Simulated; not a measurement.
# TiCo3: a sublattice displacement scan

The task, for TiCo3: map the energy as every Ti atom is pushed off its site.

Method: DFT PBEsol, scalar-relativistic, plane waves, PAW.

2 further runs of the same task are left out: 2 set aside as unsound or not needed.

### 1 Starting point

The structure is cubic, space group Pm-3m (No. 221). Conventional cell: a = 3.528 Å, b = 3.528 Å, c = 3.528 Å, α = 90.00°, β = 90.00°, γ = 90.00°. Ti (site symmetry m-3m) is surrounded by 12 Co at 2.49 Å. Co (site symmetry 4/mmm) has 4 Ti at 2.49 Å and 8 Co at 2.49 Å as nearest neighbours.

As a file:

```cif
data_structure
_symmetry_space_group_name_H-M 'P 1'
_symmetry_Int_Tables_number 1
_cell_length_a 3.5282
_cell_length_b 3.5282
_cell_length_c 3.5282
_cell_angle_alpha 90.000
_cell_angle_beta 90.000
_cell_angle_gamma 90.000
_cell_volume 43.92
loop_
_atom_site_label
_atom_site_type_symbol
_atom_site_fract_x
_atom_site_fract_y
_atom_site_fract_z
_atom_site_occupancy
Ti1 Ti 0.00000 0.00000 0.00000 1
Co1 Co 0.00000 0.50000 0.50000 1
Co2 Co 0.50000 0.00000 0.50000 1
Co3 Co 0.50000 0.50000 0.00000 1
```

It is the result of an earlier relaxation at this level (volume 10.98 Å³/atom; gap on the mesh: none (metal), site moments up to 0.3 μB).

### 2 The reference: the undisturbed cell on the scan's mesh

input.yaml reads:

```yaml
crystal:
  lattice:
    - [3.5282498927, 0.0, 0.0]
    - [0.0, 3.5282498927, 0.0]
    - [0.0, 0.0, 3.5282498927]
  atoms:
    - { symbol: Ti, position: [0.0, 0.0, 0.0] }
    - { symbol: Co, position: [0.0, 0.5, 0.5], spin: 0.3 }
    - { symbol: Co, position: [0.5, 0.0, 0.5], spin: 0.3 }
    - { symbol: Co, position: [0.5, 0.5, 0.0], spin: 0.3 }
basis:
  ecutwfc: 420
kpoints:
  mp_grid: { grid: [14, 14, 14] }
hamiltonian:
  xc: pbesol
scf:
  occupations: { method: gaussian, width: 0.15 }
output:
  forces: true
  stress: true
  eigenvalues: true
  populations: true
magnetization:
  spin_polarized: true
```

The run is started by

```console
> dft run input.yaml --threads 1 --pin off --max-ram 2560MiB --backend cpu --events-out ev --progress --plain --runs-dir out
```

Output (excerpt; [...] marks lines left out):

```text
Warning: RAYON_NUM_THREADS=1 ignored (pool sized by the plan → 1); use --threads N
[...]
Pseudopotentials: kind: paw
Pseudopotential: Ti, paw, valence charge 12, recommended cutoff 420 eV (normal), Ti.paw
Pseudopotential: Co, paw, valence charge 17, recommended cutoff 420 eV (normal), Co.paw
Functional definition: PBEsol
[...]
Crystal: 4 atoms, lattice volume = 43.922 Å³
Basis set: ecut = 420 eV, 847 PW (Γ), exchange–correlation on 48×48×48 points (8 copies of the dense FFT grid, shifted against one another)
Bands: 39, of which v1, the nominal top of the filled ones, is band 32 counted from 1 (31 counted from 0)
Symmetry: 48 space group operations
Space group: Pm-3m (ITA 221), of the structure as read, at distance tolerance 3.5e-5 Å
Magnetic group: BNS 221.92 (UNI 1594), of the structure as read, at distance tolerance 3.5e-5 Å
k-points: 120 of 2744
[...]
Starting moments: Σ|m| = 0.9 μB on 3 of 4 sites
[...]
SCF iter   1: F=—  HF=-17754.088525 eV  |F-HF|=—  |Δ(HF+E_count)|=         —  Δρ=9.37e-2 (↑9.37e-2 ↓7.68e-2)  dr2=7.46e0  dr2_m=4.52e-2  M=0.529 μB ∫|m|=0.652 μB  β_m=0.30  ethr=3.10e-3  ⟨swp⟩=4.1  Hψ=28096  notcnv=0
[...]
spin=Collinear: Kerker preconditioning applied to the charge; magnetization (m = ρ↑ − ρ↓) channel mixes plain (no charge-response kernel on spin).
[...]
SCF iter  15: F=-17754.061371 eV  HF=-17754.061371 eV  |F-HF|=2.33e-10  |Δ(HF+E_count)|=  1.38e-10  Δρ=5.43e-7 (↑5.43e-7 ↓4.92e-7)  dr2=2.80e-10  dr2_m=6.09e-12  M=0.532 μB ∫|m|=0.720 μB  ethr=1.00e-12  ⟨swp⟩=6.6  Hψ=29932  notcnv=0
[...]
SCF converged after 15 iterations
Magnetization: 0.5325 μB (31.7662 up, 31.2338 down)
Absolute magnetization: 0.7205 μB (∫|ρ↑−ρ↓|, with the PAW one-centre terms)
Spin contamination: 0.0148 ħ² per cell (⟨S²⟩ above its minimum at these occupations)
Per-site moments (μB) at R_I (Å): [(-0.05988722730287312, 1.0291253877501625), (0.20773922159147587, 1.0291253877501625), (0.20773922159147534, 1.0291253877501625), (0.20773922159147584, 1.0291253877501625)]
Free energy (F): -17754.061371 eV
[...]
E sigma→0 (E₀):  -17754.032446 eV
Entropy (-TS):   -0.057850 eV (-14.462 meV/atom)
Fermi energy:    18.930545 eV
[...]
--- Forces (eV/Å), atoms counted from 1 ---
  atom   1  Ti    -0.00000000     0.00000000     0.00000000
  atom   2  Co     0.00000000    -0.00000000     0.00000000
  atom   3  Co    -0.00000000    -0.00000000    -0.00000000
  atom   4  Co    -0.00000000    -0.00000000     0.00000000
[...]
--- Stress (GPa, compression-positive) ---
       -0.112855       0.000000      -0.000000
        0.000000      -0.112855       0.000000
       -0.000000       0.000000      -0.112855
  P = ⅓ Tr σ = -0.1129 GPa (-1.129 kbar)
--- Band table (eV; the first three rows and the last of 240) ---
[...]
--- Löwdin populations: 4 sites ---
  site symbol       q [e]    m [muB]
     0     Ti     11.8955    -0.0755
     1     Co     16.7953     0.2085
     2     Co     16.7953     0.2085
     3     Co     16.7953     0.2085
  spilling = 0.011405 (of n_electrons = 63.000000)
```

Run time: 46 s. Hardware: 1 thread of Intel Xeon Platinum 8259CL at 2.50GHz (Skylake/Cascade Lake), shared host; peak memory 0.68 GiB.

Per atom:

```tsv
atom	moment in the atom's sphere (μB)	Löwdin electrons
Ti1	-0.06	11.90
Co2	0.21	16.80
Co3	0.21	16.80
Co4	0.21	16.80
```

The Löwdin counts miss 0.72 of the 63 electrons, which the atomic orbitals do not span, so they are no charges.

The reference gives a free energy of -17754.0614 eV, pressure -0.11 GPa, largest force 0.000 eV/Å and gap on the mesh none (metal).

### 3 Changed: xc_grid 4

Changes to input.yaml since step 2:

```diff
@@ -12,2 +12,3 @@
   ecutwfc: 420
+  xc_grid: 4
 kpoints:
@@ -20,5 +21,4 @@
   forces: true
+  eigenvalues: true
   stress: true
-  eigenvalues: true
-  populations: true
 magnetization:
```

The run is started by

```console
> dft run input.yaml --threads 1 --pin off --max-ram 2560MiB --backend cpu --events-out ev --progress --plain --runs-dir out
```

Output (excerpt; [...] marks lines left out):

```text
Warning: RAYON_NUM_THREADS=1 ignored (pool sized by the plan → 1); use --threads N
[...]
[... 4 set-up lines as earlier in the session ...]
[...]
Crystal: 4 atoms, lattice volume = 43.922 Å³
Basis set: ecut = 420 eV, 847 PW (Γ), exchange–correlation on 96×96×96 points (64 copies of the dense FFT grid, shifted against one another)
Bands: 39, of which v1, the nominal top of the filled ones, is band 32 counted from 1 (31 counted from 0)
[... 2 set-up lines as earlier in the session ...]
Magnetic group: BNS 221.92 (UNI 1594), of the structure as read, at distance tolerance 3.5e-5 Å
k-points: 120 of 2744
[...]
Starting moments: Σ|m| = 0.9 μB on 3 of 4 sites
[...]
Absolute magnetization: 0.7205 μB (∫|ρ↑−ρ↓|, with the PAW one-centre terms)
Spin contamination: 0.0148 ħ² per cell (⟨S²⟩ above its minimum at these occupations)
Per-site moments (μB) at R_I (Å): [(-0.05988723009370747, 1.0291253877501625), (0.20773926451778119, 1.0291253877501625), (0.20773926451778138, 1.0291253877501625), (0.2077392645177813, 1.0291253877501625)]
Free energy (F): -17754.061377 eV
[...]
E sigma→0 (E₀):  -17754.032452 eV
Entropy (-TS):   -0.057850 eV (-14.462 meV/atom)
Fermi energy:    18.930545 eV
[...]
--- Forces (eV/Å), atoms counted from 1 ---
  atom   1  Ti     0.00000000     0.00000000     0.00000000
  atom   2  Co     0.00000000    -0.00000000     0.00000000
  atom   3  Co     0.00000000    -0.00000000     0.00000000
  atom   4  Co     0.00000000    -0.00000000     0.00000000
[...]
--- Stress (GPa, compression-positive) ---
       -0.112862       0.000000       0.000000
        0.000000      -0.112862       0.000000
        0.000000       0.000000      -0.112862
  P = ⅓ Tr σ = -0.1129 GPa (-1.129 kbar)
--- Band table (eV; the first three rows and the last of 240) ---
[...]
```

Wall time 43 s (1 thread of Intel Xeon Platinum 8259CL at 2.50GHz (Skylake/Cascade Lake), shared host); peak memory 0.73 GiB.

```tsv
run	ending	energy change	pressure (GPa)	gap (eV)	abs. moment (μB)	force (eV/Å)	cycles	time
step 2	converged	0	-0.1	0.00	0.72	0.00	15	46 s
variant	converged	0.0 meV/atom	-0.1	0.00	0.72	0.00	15	43 s
```

Changing the numerical grids leaves the energy as it was (0.0 meV/atom).

### 4 Setting up a sublattice displacement scan

Every Ti atom is moved by x along the Cartesian unit vector (-1.000, 0.000, 0.000); the cell and all other atoms stay fixed. Forces below are components along that vector, summed over the moved atoms.

### 5 At x = -0.500 Å

Changes to input.yaml since step 2:

```diff
@@ -6,3 +6,3 @@
   atoms:
-    - { symbol: Ti, position: [0.0, 0.0, 0.0] }
+    - { symbol: Ti, position: [0.1417133183, 0.0, 0.0] }
     - { symbol: Co, position: [0.0, 0.5, 0.5], spin: 0.3 }
```

The run is started by

```console
> dft run input.yaml --threads 1 --pin off --max-ram 2560MiB --backend cpu --events-out ev --progress --plain --runs-dir out
```

Output (excerpt; [...] marks lines left out):

```text
Warning: RAYON_NUM_THREADS=1 ignored (pool sized by the plan → 1); use --threads N
[...]
[... 4 set-up lines as earlier in the session ...]
[...]
Crystal: 4 atoms, lattice volume = 43.922 Å³
Basis set: ecut = 420 eV, 847 PW (Γ), exchange–correlation on 48×48×48 points (8 copies of the dense FFT grid, shifted against one another)
Bands: 39, of which v1, the nominal top of the filled ones, is band 32 counted from 1 (31 counted from 0)
Symmetry: 8 space group operations
Space group: P4mm (ITA 99), of the structure as read, at distance tolerance 3.5e-5 Å
Magnetic group: BNS 99.163 (UNI 823), of the structure as read, at distance tolerance 3.5e-5 Å
k-points: 288 of 2744 (time reversal used)
[...]
Free energy (F): -17752.820203 eV
[...]
E sigma→0 (E₀):  -17752.791855 eV
Entropy (-TS):   -0.056697 eV (-14.174 meV/atom)
Fermi energy:    18.957349 eV
[...]
--- Forces (eV/Å), atoms counted from 1 ---
  atom   1  Ti    -5.26748871     0.00000000     0.00000000
  atom   2  Co    -0.05713445     0.00000000     0.00000000
  atom   3  Co     2.66234505    -0.00000000     0.00000000
  atom   4  Co     2.66234505    -0.00000000     0.00000000
[...]
--- Stress (GPa, compression-positive) ---
       10.170346      -0.000000       0.000000
       -0.000000      14.754828       0.000000
        0.000000       0.000000      14.754828
  P = ⅓ Tr σ = 13.2267 GPa (132.267 kbar)
--- Band table (eV; the first three rows and the last of 576) ---
[...]
--- Löwdin populations: 4 sites ---
  site symbol       q [e]    m [muB]
     0     Ti     11.9023    -0.0611
     1     Co     16.7991     0.4136
     2     Co     16.8234     0.1478
     3     Co     16.8234     0.1478
  spilling = 0.010346 (of n_electrons = 63.000000)
```

It took 2.9 min on 1 thread of Intel Xeon Platinum 8259CL at 2.50GHz (Skylake/Cascade Lake), shared host; peak memory 1 GiB.

Per atom:

```tsv
atom	moment in the atom's sphere (μB)	Löwdin electrons
Ti1	-0.05	11.90
Co2	0.41	16.80
Co3	0.15	16.82
Co4	0.15	16.82
```

The Löwdin counts miss 0.65 of the 63 electrons, which the atomic orbitals do not span, so they are no charges.

### 6 Point x = 0.375 Å

Changes to input.yaml since step 5:

```diff
@@ -6,3 +6,3 @@
   atoms:
-    - { symbol: Ti, position: [0.1417133183, 0.0, 0.0] }
+    - { symbol: Ti, position: [-0.1062849887, 0.0, 0.0] }
     - { symbol: Co, position: [0.0, 0.5, 0.5], spin: 0.3 }
```

The run is started by

```console
> dft run input.yaml --threads 1 --pin off --max-ram 2560MiB --backend cpu --events-out ev --progress --plain --runs-dir out
```

Output (excerpt; [...] marks lines left out):

```text
Warning: RAYON_NUM_THREADS=1 ignored (pool sized by the plan → 1); use --threads N
[...]
[... 4 set-up lines as earlier in the session ...]
[...]
Crystal: 4 atoms, lattice volume = 43.922 Å³
Basis set: ecut = 420 eV, 847 PW (Γ), exchange–correlation on 48×48×48 points (8 copies of the dense FFT grid, shifted against one another)
Bands: 39, of which v1, the nominal top of the filled ones, is band 32 counted from 1 (31 counted from 0)
[... 2 set-up lines as earlier in the session ...]
Magnetic group: BNS 99.163 (UNI 823), of the structure as read, at distance tolerance 3.5e-5 Å
k-points: 288 of 2744 (time reversal used)
[...]
Free energy (F): -17753.382350 eV
[...]
E sigma→0 (E₀):  -17753.353589 eV
Entropy (-TS):   -0.057521 eV (-14.380 meV/atom)
Fermi energy:    18.938346 eV
[...]
--- Forces (eV/Å), atoms counted from 1 ---
  atom   1  Ti     3.74372623    -0.00000000     0.00000000
  atom   2  Co     0.04402351    -0.00000000     0.00000000
  atom   3  Co    -1.89390441     0.00000000     0.00000000
  atom   4  Co    -1.89390441    -0.00000000     0.00000000
[...]
--- Stress (GPa, compression-positive) ---
        5.998486      -0.000000       0.000000
       -0.000000       8.227233       0.000000
        0.000000       0.000000       8.227233
  P = ⅓ Tr σ = 7.4843 GPa (74.843 kbar)
--- Band table (eV; the first three rows and the last of 576) ---
[...]
--- Löwdin populations: 4 sites ---
  site symbol       q [e]    m [muB]
     0     Ti     11.8973    -0.0489
     1     Co     16.7998     0.3064
     2     Co     16.8124     0.1201
     3     Co     16.8124     0.1201
  spilling = 0.010763 (of n_electrons = 63.000000)
```

Run time: 3 min. Hardware: 1 thread of Intel Xeon Platinum 8259CL at 2.50GHz (Skylake/Cascade Lake), shared host; peak memory 1 GiB.

(Part 1 of 2 ends here.)
